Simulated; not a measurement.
**CuPd (Pm-3m): convergence test of the plane-wave cutoff from a Python script**

How high a cutoff does CuPd (Pm-3m) need? A script is to give a convergence test of the plane-wave cutoff; the system is CuPd (Pm-3m).

Computed with an electronic-structure code through its Python package. Level of theory: DFT PBEsol, plane waves, PAW.

## (1) The system

It takes space group Pm-3m (No. 221, cubic). Conventional cell: a = 2.988 Å, b = 2.988 Å, c = 2.988 Å, α = 90.00°, β = 90.00°, γ = 90.00°. Cu (site symmetry m-3m) is surrounded by 8 Pd at 2.59 Å. Around Pd (site symmetry m-3m) lie 8 Cu at 2.59 Å.

No structure file is read: the coordinates are typed or built in the script.

## (2) The code

Input file ecut.py:

```python
# -*- coding: utf-8 -*-
'''Convergence of CuPd with the plane-wave cutoff.'''

import dft as az
from tabulate import tabulate


def main():
    system = (
        az.Lattice.of((2.988, 0.0, 0.0), (0.0, 2.988, 0.0), (0.0, 0.0, 2.988))
        .atom('Cu', (0.0, 0.0, 0.0))
        .atom('Pd', (0.5, 0.5, 0.5))
    )

    base = (
        system.calculation()
        .mixing('anderson')
        .kpoints(6, center='monkhorst-pack')
        .functional('pbesol')
        .occupations(az.OccupationsMethod.COLD, width=0.05)
        .scf(tolerance=1e-08)
    )

    rows = []
    for value in [250, 300, 350, 400, 450, 500]:
        r = base.basis(value).run(threads=1).report
        rows.append((value, r['free_energy_ev'] / len(r['lattice']['sites']), r['n_iterations'], r['n_pw']))

    print(tabulate(rows, headers=['cutoff (eV)', 'F/atom (eV)', 'iterations', 'plane waves'], floatfmt='.4f', tablefmt='github'))

    # the last row is the reference
    for row in rows[:-1]:
        shift = 1000 * (row[1] - rows[-1][1])
        print(f'{row[0]}: {shift:+.2f} meV/atom' + ('  (within 5 meV)' if abs(shift) < 5 else ''))


if __name__ == '__main__':
    main()
```

## (3) The input behind the calls

The engine receives this input (first run):

```yaml
crystal:
  lattice:
    - [2.988, 0.0, 0.0]
    - [0.0, 2.988, 0.0]
    - [0.0, 0.0, 2.988]
  atoms:
    - { symbol: Cu, position: [0.0, 0.0, 0.0] }
    - { symbol: Pd, position: [0.5, 0.5, 0.5] }
basis:
  ecutwfc: 250.0
kpoints:
  mp_grid:
    grid: [6, 6, 6]
    shift: [0.5, 0.5, 0.5]
hamiltonian:
  xc: pbesol
scf:
  convergence:
    dr2_threshold: 1.0e-08
  mixing:
    algorithm: anderson
  occupations:
    method: cold
    width: 0.05
```

## (4) The run

On the command line:

```
$ python ecut.py
```

What it wrote:

```text
DeckWarning: basis.ecutwfc = 250 eV is below the records' recommended 420 eV, and the density's cutoff is lower with it unless basis.ecutrho_ratio is high enough to keep the records' density cutoff: compare with a run at a higher cutoff
DeckWarning: basis.ecutwfc = 300 eV is below the records' recommended 420 eV, and the density's cutoff is lower with it unless basis.ecutrho_ratio is high enough to keep the records' density cutoff: compare with a run at a higher cutoff
DeckWarning: basis.ecutwfc = 350 eV is below the records' recommended 420 eV, and the density's cutoff is lower with it unless basis.ecutrho_ratio is high enough to keep the records' density cutoff: compare with a run at a higher cutoff
DeckWarning: basis.ecutwfc = 400 eV is below the records' recommended 420 eV, and the density's cutoff is lower with it unless basis.ecutrho_ratio is high enough to keep the records' density cutoff: compare with a run at a higher cutoff
|   cutoff (eV) |   F/atom (eV) |   iterations |   plane waves |
|---------------|---------------|--------------|---------------|
|           250 |    -6745.5948 |           10 |           251 |
|           300 |    -6747.5606 |           10 |           305 |
|           350 |    -6747.7832 |           10 |           389 |
|           400 |    -6747.7949 |           10 |           461 |
|           450 |    -6747.7961 |           10 |           587 |
|           500 |    -6747.7972 |           10 |           691 |
250: +2202.47 meV/atom
300: +236.62 meV/atom
350: +13.97 meV/atom
400: +2.35 meV/atom  (within 5 meV)
450: +1.12 meV/atom  (within 5 meV)
```

(Warnings from the package without file and line.)

It took 2.8 s on 1 thread of Intel Xeon 6975P-C (Granite Rapids), shared host; peak memory 0.35 GiB.

## (5) What changed from run to run

The engine's inputs for some of the other runs:

Run 3, against run 1:

```diff
@@ -10 +10 @@
-  ecutwfc: 250.0
+  ecutwfc: 350.0
```

Run 5, against run 1:

```diff
@@ -10 +10 @@
-  ecutwfc: 250.0
+  ecutwfc: 450.0
```

Run 6, against run 1:

```diff
@@ -10 +10 @@
-  ecutwfc: 250.0
+  ecutwfc: 500.0
```

## (6) What each run gave

One row for each of the 6 runs:

```tsv
run	cutoff (eV)	energy from run 6 (meV/atom)	SCF cycles	CPU time (s)
1	250	2202.47	10	0.28
2	300	236.62	10	0.24
3	350	13.97	10	0.28
4	400	2.35	10	0.28
5	450	1.12	10	0.29
6	500	0.00	10	0.38
```

Energies are free energies F = E - TS of the smeared occupations. 

## (7) Summary of results

| quantity | value |
| --- | --- |
| runs compared | 6 |
| last run but one, from the last | +1.12 meV/atom |
| within 5 meV/atom of the last run from | 400 |

**Reading.** Runs 1, 2, 3, 4: each has a cutoff under the recommended one; the sweep itself shows how far that matters. From 400 eV on it stays within 5 meV an atom of the value at 500 eV; the first row (250 eV) is off by 2202.5 meV and the last but one by 1.12 meV. The energy falls steadily, as expected when plane waves are added. The run is spin-unpolarised. For a metal this k-point mesh is coarse: on a finer one energies can move by several to tens of meV an atom and pressures by half a GPa or more, differences at one mesh by less. Shifts are counted from the last row, which is itself no proven limit.
